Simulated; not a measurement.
# SbH2+ (singlet): correlated methods under varied settings at angle H2–Sb1–H3 = 139.4°

What do other methods and options give for SbH2+ (singlet) at this geometry, and how long do they take?

Method: the settings change from run to run; program: unnamed code, Gaussian basis.

12 further runs of the same task are left out: 10 that didn't finish, 2 set aside as unsound or not needed.

### Step 1. What is computed

The geometry derives from a PBE0/def2-TZVP stationary point (not a proven minimum). One angle is set to the value named; bond lengths are kept. No spin-orbit coupling is included. Elements past krypton take def2 core potentials.

3 atoms, charge 1, spin multiplicity 1.

Atoms are counted from 1 here; the program's logs count them from 0.

Bond lengths: Sb1–H2 1.709 Å, Sb1–H3 1.709 Å. Angles: H2–Sb1–H3 139.4°.

### Step 2. CCSDT on RHF/def2-SVP

in.yaml

```yaml
crystal:
  periodic: [false, false, false]
  atoms:
    - {symbol: Sb, position_ang: [0.000000, -0.009654, 0.000000]}
    - {symbol: H, position_ang: [0.000000, 0.583082, -1.602412]}
    - {symbol: H, position_ang: [0.000000, 0.583107, 1.602403]}
basis:
  gaussian: {orbitals: def2-SVP}
total_charge: 1
magnetization: {spin_polarized: false}
correlation: {method: ccsdt, electrons: valence}
```

Started as:

```
> dft run in.yaml --threads 1 --pin off --events-out ev --progress --plain --max-ram 2393MiB
```

The log of the run, cut to the lines that bear on the results:

```text
Functional definition: HF
  name "HF"
  cite "Fock, Z. Phys. 61, 126 (1930) doi:10.1007/BF01340294"
  parent pbe
[...]
759 factors; integrals over basis functions are off by at most 2.1e-7 eV
[...]
mean field -6531.78797549 eV, -240.0387806945 hartree, gradient 6.3e-7 eV, S^2 0.000000; 1 other end points of the search recorded, 0 dependent functions left out; unrestricted orbitals would lower it
determinant -6531.78797549 eV, -240.0387806945 hartree, with singles and doubles -6535.28935350 eV, -240.1674539630 hartree
determinant -6528.95497443 eV, -239.9346698258 hartree, with singles and doubles -6532.33486194 eV, -240.0588784007 hartree
4 core orbitals not correlated: weight in the atoms' cores, before any rotation towards them, 1.000 or more for the frozen orbitals, at most 0.000 for the correlated occupied ones
reference -6531.78797549 eV, -240.0387806945 hartree; 8, 8 occupied and 24, 24 virtual orbitals, 759 factors
second order -2.75608338 eV of doubles, -0.00000000 eV of singles
cycle   1  -3.22421741 eV  change   -4.7e-1 eV  update   7.1e-2
[...]
cycle  15  -3.60735527 eV  change   -6.8e-8 eV  update   3.8e-7
Total energy: -6535.39533076 eV, -240.1713485554 hartree
```

Wall time 13 s (1 thread of Intel Xeon at 2.50GHz, shared host).

From the report: correlation -3.6074 eV; T1 0.010; largest double amplitude 0.16.

### Step 3. BCCD on UHF/def2-SVP

in.yaml

```yaml
crystal:
  periodic: [false, false, false]
  atoms:
    - {symbol: Sb, position_ang: [0.000000, -0.009654, 0.000000]}
    - {symbol: H, position_ang: [0.000000, 0.583082, -1.602412]}
    - {symbol: H, position_ang: [0.000000, 0.583107, 1.602403]}
basis:
  gaussian: {orbitals: def2-SVP, fitting: {mean_field: def2-universal-jkfit}}
total_charge: 1
magnetization: {spin_polarized: true, initial_magnetization: 0}
hamiltonian: {pseudopotentials: {relativity: scalar}}
correlation: {method: bccd, electrons: outside_noble_gas}
```

Launched as before.

The log of the run, cut to the lines that bear on the results:

```text
Functional definition: HF
  name "HF"
  cite "Fock, Z. Phys. 61, 126 (1930) doi:10.1007/BF01340294"
  parent pbe
[...]
254 factors; integrals over basis functions are off by at most 3.9e-1 eV
[...]
mean field -6532.22605750 eV, -240.0548799111 hartree, gradient 5.6e-7 eV, S^2 0.773830; 11 other end points of the search recorded, 0 dependent functions left out
determinant -6532.22605750 eV, -240.0548799111 hartree, with singles and doubles -6534.75105678 eV, -240.1476719233 hartree
determinant -6531.88209657 eV, -240.0422395802 hartree, with singles and doubles -6534.42561448 eV, -240.1357121395 hartree
determinant -6532.22605750 eV, -240.0548799111 hartree, with singles and doubles -6534.75851807 eV, -240.1479461205 hartree
determinant -6531.88209657 eV, -240.0422395802 hartree, with singles and doubles -6534.44386006 eV, -240.1363826519 hartree
9 core orbitals not correlated: weight in the atoms' cores, before any rotation towards them, 1.000 or more for the frozen orbitals, at most 0.000 for the correlated occupied ones
reference -6532.22605750 eV, -240.0548799111 hartree; 3, 3 occupied and 24, 24 virtual orbitals, 254 factors
second order -1.86952289 eV of doubles, -0.00000000 eV of singles
cycle   1  -2.53454331 eV  change   -2.1e-3 eV  update   6.5e-3
[...]
cycle  13  -2.53057213 eV  change   -1.5e-6 eV  update   3.7e-6
Total energy: -6534.75662963 eV, -240.1478767217 hartree
Relativity: scalar
```

It took 14 s on 1 thread of Intel Xeon at 2.50GHz, shared host.

From the report: ⟨S²⟩ of the determinant 0.774 (pure singlet: 0.00); correlation -2.5306 eV; largest double amplitude 0.08. The determinant is far from a pure spin state, so its energy mixes those of several spin states (harmless only where they are near-degenerate, as at dissociation).

### Step 4. BCCD on RHF/def2-SVP

in.yaml

```yaml
crystal:
  periodic: [false, false, false]
  atoms:
    - {symbol: Sb, position_ang: [0.000000, -0.009654, 0.000000]}
    - {symbol: H, position_ang: [0.000000, 0.583082, -1.602412]}
    - {symbol: H, position_ang: [0.000000, 0.583107, 1.602403]}
basis:
  gaussian: {orbitals: def2-SVP}
total_charge: 1
magnetization: {spin_polarized: false}
correlation: {method: bccd, electrons: valence}
accuracy: high
```

Same command.

The log of the run, cut to the lines that bear on the results:

```text
Functional definition: HF
  name "HF"
  cite "Fock, Z. Phys. 61, 126 (1930) doi:10.1007/BF01340294"
  parent pbe
[...]
817 factors; integrals over basis functions are off by at most 2.8e-9 eV
[...]
mean field -6531.78797549 eV, -240.0387806944 hartree, gradient 4.9e-9 eV, S^2 0.000000; 1 other end points of the search recorded, 0 dependent functions left out; unrestricted orbitals would lower it
determinant -6531.78797549 eV, -240.0387806944 hartree, with singles and doubles -6535.28935343 eV, -240.1674539602 hartree
determinant -6528.95497442 eV, -239.9346698255 hartree, with singles and doubles -6532.33486565 eV, -240.0588785369 hartree
4 core orbitals not correlated: weight in the atoms' cores, before any rotation towards them, 1.000 or more for the frozen orbitals, at most 0.000 for the correlated occupied ones
reference -6531.78797549 eV, -240.0387806944 hartree; 8, 8 occupied and 24, 24 virtual orbitals, 817 factors
second order -2.75608339 eV of doubles, -0.00000000 eV of singles
cycle   1  -3.49854502 eV  change    2.8e-3 eV  update   2.4e-3
[...]
cycle  19  -3.49744288 eV  change   6.3e-10 eV  update   1.2e-9
Total energy: -6535.28541837 eV, -240.1673093495 hartree
```

Wall time 7.5 s (1 thread of Intel Xeon at 2.50GHz, shared host).

From the report: correlation -3.4974 eV; largest double amplitude 0.13.

### Step 5. MRCISD+Q(2,4)/def2-mTZVP

in.yaml

```yaml
crystal:
  periodic: [false, false, false]
  atoms:
    - {symbol: Sb, position_ang: [0.000000, -0.009654, 0.000000]}
    - {symbol: H, position_ang: [0.000000, 0.583082, -1.602412]}
    - {symbol: H, position_ang: [0.000000, 0.583107, 1.602403]}
basis:
  gaussian: {orbitals: def2-mTZVP}
total_charge: 1
correlation: {method: fic_mrcisd_q, electrons: outside_noble_gas, active_space: {window: {electrons: 2, orbitals: 4}, states: [{multiplicity: 1, weights: [0.5, 1, 1]}]}}
```

The command is unchanged.

The log of the run, cut to the lines that bear on the results:

```text
Functional definition: HF
  name "HF"
  cite "Fock, Z. Phys. 61, 126 (1930) doi:10.1007/BF01340294"
  parent pbe
[...]
841 factors; integrals over basis functions are off by at most 1.8e-7 eV
[...]
mean field -6531.74141654 eV, -240.0370696845 hartree, gradient 1.9e-6 eV, S^2 0.000000; 0 other end points of the search recorded, 0 dependent functions left out; unrestricted orbitals would lower it
reference -6531.74141654 eV, -240.0370696845 hartree; 12, 12 occupied and 30, 30 virtual orbitals, 841 factors
state -6531.91627154 eV, -240.0434954873 hartree
state -6530.99248092 eV, -240.0095468082 hartree
state -6529.11429086 eV, -239.9405245965 hartree
contracted CI cycle   1: correlation 0.00000000 eV, 0.0000000000 hartree, residual 1.05e1 eV
contracted CI cycle   2: correlation -2.30268362 eV, -0.0846220622 hartree, residual 2.69e0 eV
[...]
contracted CI cycle   2: correlation -2.22845269 eV, -0.0818941257 hartree, residual 2.76e0 eV
contracted CI cycle   3: correlation -2.43771772 eV, -0.0895844740 hartree, residual 1.03e0 eV
contracted CI cycle   4: correlation -2.46860741 eV, -0.0907196492 hartree, residual 4.33e-1 eV
contracted CI cycle   5: correlation -2.47355698 eV, -0.0909015423 hartree, residual 1.85e-1 eV
contracted CI cycle   6: correlation -2.47430630 eV, -0.0909290793 hartree, residual 5.89e-2 eV
contracted CI cycle   7: correlation -2.47437637 eV, -0.0909316545 hartree, residual 1.86e-2 eV
contracted CI cycle   8: correlation -2.47438383 eV, -0.0909319284 hartree, residual 5.92e-3 eV
contracted CI cycle   9: correlation -2.47438470 eV, -0.0909319605 hartree, residual 2.14e-3 eV
contracted CI cycle  10: correlation -2.47438481 eV, -0.0909319644 hartree, residual 8.64e-4 eV
state -6529.11429086 eV, -239.9405245965 hartree; corrected -6531.81324102 eV, -240.0397091855 hartree
Total energy: -6533.12698353 eV, -240.0879883323 hartree
```

Wall time 14 s (1 thread of Intel Xeon at 2.50GHz, shared host).

From the report: 8 determinants; active occupations (of the averaged states) 1.15, 0.82, 0.02, 0.01.

### Step 6. BCCD on UHF/def2-SVP

in.yaml

```yaml
crystal:
  periodic: [false, false, false]
  atoms:
    - {symbol: Sb, position_ang: [0.000000, -0.009654, 0.000000]}
    - {symbol: H, position_ang: [0.000000, 0.583082, -1.602412]}
    - {symbol: H, position_ang: [0.000000, 0.583107, 1.602403]}
basis:
  gaussian: {orbitals: def2-SVP}
total_charge: 1
magnetization: {spin_polarized: true, initial_magnetization: 0}
correlation: {method: bccd, electrons: outside_noble_gas, diis_vectors: 4}
```

Same command.

The log of the run, cut to the lines that bear on the results:

```text
Functional definition: HF
  name "HF"
  cite "Fock, Z. Phys. 61, 126 (1930) doi:10.1007/BF01340294"
  parent pbe
[...]
436 factors; integrals over basis functions are off by at most 5.4e-4 eV
[...]
mean field -6532.22560683 eV, -240.0548633496 hartree, gradient 7.9e-6 eV, S^2 0.773911; 12 other end points of the search recorded, 0 dependent functions left out
determinant -6532.22560683 eV, -240.0548633496 hartree, with singles and doubles -6534.75229300 eV, -240.1477173534 hartree
determinant -6531.88178525 eV, -240.0422281393 hartree, with singles and doubles -6534.42682449 eV, -240.1357566065 hartree
determinant -6532.22560683 eV, -240.0548633496 hartree, with singles and doubles -6534.75939538 eV, -240.1479783612 hartree
determinant -6531.88178525 eV, -240.0422281393 hartree, with singles and doubles -6534.44473400 eV, -240.1364147689 hartree
9 core orbitals not correlated: weight in the atoms' cores, before any rotation towards them, 1.000 or more for the frozen orbitals, at most 0.000 for the correlated occupied ones
reference -6532.22560683 eV, -240.0548633496 hartree; 3, 3 occupied and 24, 24 virtual orbitals, 436 factors
second order -1.87342998 eV of doubles, -0.00000000 eV of singles
cycle   1  -2.53587140 eV  change   -2.1e-3 eV  update   6.5e-3
[...]
cycle  16  -2.53190217 eV  change   -1.5e-6 eV  update   4.0e-6
Total energy: -6534.75750900 eV, -240.1479090380 hartree
```

It took 17 s on 1 thread of Intel Xeon at 2.50GHz, shared host.

From the report: ⟨S²⟩ of the determinant 0.774 (pure singlet: 0.00); correlation -2.5319 eV; largest double amplitude 0.08. The determinant is far from a pure spin state, so its energy mixes those of several spin states (harmless only where they are near-degenerate, as at dissociation).

### Step 7. BCCD(T)/def2-mTZVP

in.yaml, as its differences from that of step 6:

```diff
@@ -7,5 +7,6 @@
 basis:
-  gaussian: {orbitals: def2-SVP}
+  gaussian: {orbitals: def2-mTZVP}
 total_charge: 1
 magnetization: {spin_polarized: true, initial_magnetization: 0}
-correlation: {method: bccd, electrons: outside_noble_gas, diis_vectors: 4}
+hamiltonian: {xc: {name: r2SCAN}}
+correlation: {method: bccd_t, electrons: outside_noble_gas, diis_vectors: 1}
```

The command is unchanged.

The log of the run, cut to the lines that bear on the results:

```text
Functional definition: r2SCAN
  name "r2SCAN"
  cite "Furness, Kaplan, Ning, Perdew & Sun, J. Phys. Chem. Lett. 11, 8208 (2020) doi:10.1021/acs.jpclett.0c02405"
  cite "Furness, Kaplan, Ning, Perdew & Sun, J. Phys. Chem. Lett. 11, 9248 (2020) doi:10.1021/acs.jpclett.0c03077"
  parent r2scan
[...]
486 factors; integrals over basis functions are off by at most 2.8e-4 eV
[...]
mean field -6561.58308498 eV, -241.1337307722 hartree, gradient 2.5e-6 eV, S^2 0.697111; 9 other end points of the search recorded, 0 dependent functions left out
9 core orbitals not correlated: weight in the atoms' cores, before any rotation towards them, 0.999 or more for the frozen orbitals, at most 0.000 for the correlated occupied ones
reference -6531.78488842 eV, -240.0386672465 hartree; 3, 3 occupied and 30, 30 virtual orbitals, 486 factors
second order -1.87768783 eV of doubles, -0.21364770 eV of singles
cycle   1  -2.44787326 eV  change   -3.6e-1 eV  update   5.6e-2
[...]
cycle  36  -2.65137482 eV  change   -4.9e-7 eV  update   6.2e-6
perturbative correction -0.06401888 eV, -0.0023526504 hartree
Total energy: -6534.50028212 eV, -240.1384561244 hartree
```

Run time: 21 s. Hardware: 1 thread of Intel Xeon at 2.50GHz, shared host.

From the report: ⟨S²⟩ of the determinant 0.697 (pure singlet: 0.00); correlation -2.7154 eV; largest double amplitude 0.08. The determinant is far from a pure spin state, so its energy mixes those of several spin states (harmless only where they are near-degenerate, as at dissociation).

### Step 8. BCCD on RHF/def2-SVP

in.yaml

```yaml
crystal:
  periodic: [false, false, false]
  atoms:
    - {symbol: Sb, position_ang: [0.000000, -0.009654, 0.000000]}
    - {symbol: H, position_ang: [0.000000, 0.583082, -1.602412]}
    - {symbol: H, position_ang: [0.000000, 0.583107, 1.602403]}
basis:
  gaussian: {orbitals: def2-SVP}
total_charge: 1
magnetization: {spin_polarized: false}
correlation: {method: bccd, electrons: valence, diis_vectors: 4}
output: {forces: true}
```

The command is unchanged.

The log of the run, cut to the lines that bear on the results:

```text
Functional definition: HF
  name "HF"
  cite "Fock, Z. Phys. 61, 126 (1930) doi:10.1007/BF01340294"
  parent pbe
[...]
436 factors; integrals over basis functions are off by at most 5.4e-4 eV
[...]
mean field -6531.78793694 eV, -240.0387792776 hartree, gradient 7.7e-7 eV, S^2 0.000000; 1 other end points of the search recorded, 0 dependent functions left out; unrestricted orbitals would lower it
determinant -6531.78793694 eV, -240.0387792776 hartree, with singles and doubles -6535.28930644 eV, -240.1674522334 hartree
determinant -6528.95494025 eV, -239.9346685695 hartree, with singles and doubles -6532.33482554 eV, -240.0588770629 hartree
4 core orbitals not correlated: weight in the atoms' cores, before any rotation towards them, 1.000 or more for the frozen orbitals, at most 0.000 for the correlated occupied ones
reference -6531.78793694 eV, -240.0387792776 hartree; 8, 8 occupied and 24, 24 virtual orbitals, 436 factors
second order -2.75606301 eV of doubles, -0.00000000 eV of singles
cycle   1  -3.49853610 eV  change    2.8e-3 eV  update   2.4e-3
[...]
cycle  10  -3.49743367 eV  change   -6.1e-9 eV  update   4.8e-7
[...]
Total energy: -6535.28537061 eV, -240.1673075944 hartree
Atom 0 at     0.000000    -0.009654     0.000000 Å, force     0.000000    -3.369491     0.000026 eV/Å
Atom 1 at     0.000000     0.583082    -1.602412 Å, force     0.000000     1.684749     0.375388 eV/Å
Atom 2 at     0.000000     0.583107     1.602403 Å, force     0.000000     1.684743    -0.375415 eV/Å
Dipole moment:     0.000000     0.275355    -0.000002 e Å
```

Wall time 4.3 s (1 thread of Intel Xeon at 2.50GHz, shared host).

From the report: correlation -3.4974 eV; largest double amplitude 0.13.

### Step 9. CCSDT on UHF/def2-SVP

in.yaml

```yaml
crystal:
  periodic: [false, false, false]
  atoms:
    - {symbol: Sb, position_ang: [0.000000, -0.009654, 0.000000]}
    - {symbol: H, position_ang: [0.000000, 0.583082, -1.602412]}
    - {symbol: H, position_ang: [0.000000, 0.583107, 1.602403]}
basis:
  gaussian: {orbitals: def2-SVP, fitting: {mean_field: def2-universal-jkfit}}
total_charge: 1
magnetization: {spin_polarized: true, initial_magnetization: 0}
hamiltonian: {pseudopotentials: {relativity: scalar}}
correlation: {method: ccsdt, electrons: outside_noble_gas}
output: {forces: true}
```

Launched as before.

The log of the run, cut to the lines that bear on the results:

```text
Functional definition: HF
  name "HF"
  cite "Fock, Z. Phys. 61, 126 (1930) doi:10.1007/BF01340294"
  parent pbe
[...]
254 factors; integrals over basis functions are off by at most 3.9e-1 eV
[...]
mean field -6532.22605776 eV, -240.0548799207 hartree, gradient 2.8e-6 eV, S^2 0.773830; 11 other end points of the search recorded, 0 dependent functions left out
determinant -6532.22605776 eV, -240.0548799207 hartree, with singles and doubles -6534.75194455 eV, -240.1477045481 hartree
determinant -6531.88209684 eV, -240.0422395901 hartree, with singles and doubles -6534.42639556 eV, -240.1357408437 hartree
determinant -6532.22605776 eV, -240.0548799207 hartree, with singles and doubles -6534.75852225 eV, -240.1479462744 hartree
determinant -6531.88209684 eV, -240.0422395901 hartree, with singles and doubles -6534.44386507 eV, -240.1363828361 hartree
[...]
9 core orbitals not correlated: weight in the atoms' cores, before any rotation towards them, 1.000 or more for the frozen orbitals, at most 0.000 for the correlated occupied ones
reference -6532.22605776 eV, -240.0548799207 hartree; 3, 3 occupied and 24, 24 virtual orbitals, 254 factors
second order -1.86952289 eV of doubles, -0.00000000 eV of singles
cycle   1  -2.28935097 eV  change   -4.2e-1 eV  update   6.3e-2
[...]
cycle  30  -2.62905971 eV  change   -6.0e-8 eV  update   6.2e-8
WARN: the results are in doubt because among natural orbitals the method converges to other amplitudes
[...]
Total energy: -6534.85511746 eV, -240.1514960829 hartree
Relativity: scalar
Atom 0 at     0.000000    -0.009654     0.000000 Å, force    -0.000000    -1.252158     0.000010 eV/Å
Atom 1 at     0.000000     0.583082    -1.602412 Å, force     0.000000     0.626082     0.368897 eV/Å
Atom 2 at     0.000000     0.583107     1.602403 Å, force     0.000000     0.626076    -0.368907 eV/Å
Dipole moment:     0.000000     0.154316    -0.000001 e Å
In doubt: among natural orbitals the method converges to other amplitudes
```

Wall time 45 s (1 thread of Intel Xeon at 2.50GHz, shared host).

From the report: ⟨S²⟩ of the determinant 0.774 (pure singlet: 0.00); correlation -2.6291 eV; T1 0.077; largest double amplitude 0.46. The determinant is far from a pure spin state, so its energy mixes those of several spin states (harmless only where they are near-degenerate, as at dissociation). Mind the lines of doubt at the end of the log.

### Step 10. BCCD(T)/def2-SVP

in.yaml

```yaml
crystal:
  periodic: [false, false, false]
  atoms:
    - {symbol: Sb, position_ang: [0.000000, -0.009654, 0.000000]}
    - {symbol: H, position_ang: [0.000000, 0.583082, -1.602412]}
    - {symbol: H, position_ang: [0.000000, 0.583107, 1.602403]}
basis:
  gaussian: {orbitals: def2-SVP}
total_charge: 1
magnetization: {spin_polarized: false}
hamiltonian: {xc: {name: PBE0}}
correlation: {method: bccd_t, electrons: outside_noble_gas, diis_vectors: 2}
scf: {lower_state_search: full}
output: {forces: true}
```

Launched as before.

The log of the run, cut to the lines that bear on the results:

```text
Functional definition: PBE0
  name "PBE0"
  cite "Adamo & Barone, J. Chem. Phys. 110, 6158 (1999) doi:10.1063/1.478522"
  cite "Perdew, Burke & Ernzerhof, Phys. Rev. Lett. 77, 3865 (1996) doi:10.1103/PhysRevLett.77.3865"
  parent pbe
[...]
436 factors; integrals over basis functions are off by at most 5.4e-4 eV
[...]
mean field -6559.03606932 eV, -241.0401296731 hartree, gradient 1.1e-6 eV, S^2 0.000000; 0 other end points of the search recorded, 0 dependent functions left out; unrestricted orbitals would lower it
[...]
9 core orbitals not correlated: weight in the atoms' cores, before any rotation towards them, 1.000 or more for the frozen orbitals, at most 0.000 for the correlated occupied ones
reference -6531.55500473 eV, -240.0302191769 hartree; 3, 3 occupied and 24, 24 virtual orbitals, 436 factors
second order -2.29900728 eV of doubles, -0.13677613 eV of singles
cycle   1  -2.86609505 eV  change   -4.3e-1 eV  update   6.2e-2
[...]
cycle  17  -3.10807221 eV  change    2.9e-7 eV  update   9.1e-7
perturbative correction -0.06593415 eV, -0.0024230352 hartree
[...]
Total energy: -6534.72901108 eV, -240.1468617589 hartree
Atom 0 at     0.000000    -0.009654     0.000000 Å, force     0.000000    -3.412686     0.000027 eV/Å
Atom 1 at     0.000000     0.583082    -1.602412 Å, force    -0.000000     1.706345     0.242673 eV/Å
Atom 2 at     0.000000     0.583107     1.602403 Å, force    -0.000000     1.706341    -0.242700 eV/Å
Dipole moment:    -0.000000     0.270397    -0.000002 e Å
```

It took 4.7 s on 1 thread of Intel Xeon at 2.50GHz, shared host.

From the report: correlation -3.1740 eV; largest double amplitude 0.13.

### Step 11. The runs in one table

Where basis and cores are those of an earlier FCI/def2-SVP run (-6534.8149 eV), and the state is the same kind, the miss against it is given. † marks a result that the program doubts.

```tsv
level	correlated	functions	energy (eV)	from FCI (meV)	time
CCSDT on RHF/def2-SVP	valence	36	-6535.3953		13 s
BCCD on UHF/def2-SVP (relativity set)	outside noble gas	36	-6534.7566		14 s
BCCD on RHF/def2-SVP	valence	36	-6535.2854		7.5 s
MRCISD+Q(2,4)/def2-mTZVP (mean of several states)	outside noble gas	42	-6533.1270		14 s
BCCD on UHF/def2-SVP	outside noble gas	36	-6534.7575	57.4	17 s
BCCD(T)/def2-mTZVP (on r2SCAN orbitals)	outside noble gas	42	-6534.5003		21 s
BCCD on RHF/def2-SVP	valence	36	-6535.2854		4.3 s
CCSDT on UHF/def2-SVP (relativity set) †	outside noble gas	36	-6534.8551		45 s
BCCD(T)/def2-SVP (on PBE0 orbitals)	outside noble gas	36	-6534.7290	85.9	4.7 s
```

### Step 12. Results

| quantity | value |
| --- | --- |
| runs | 9 |
| quickest | BCCD on RHF/def2-SVP, 4.3 s |
| slowest | CCSDT on UHF/def2-SVP (relativity set) †, 45 s |

In words: Total energies in different bases, with other cores or another treatment of relativity can't be set against each other. CCSDT on UHF/def2-SVP (relativity set) † took 10 times as long as BCCD on RHF/def2-SVP; the jobs differ in more than the method. Among the correlated runs with a miss given, it spans +57 to +86 meV. Cores frozen from Kohn-Sham orbitals shift the total energy.
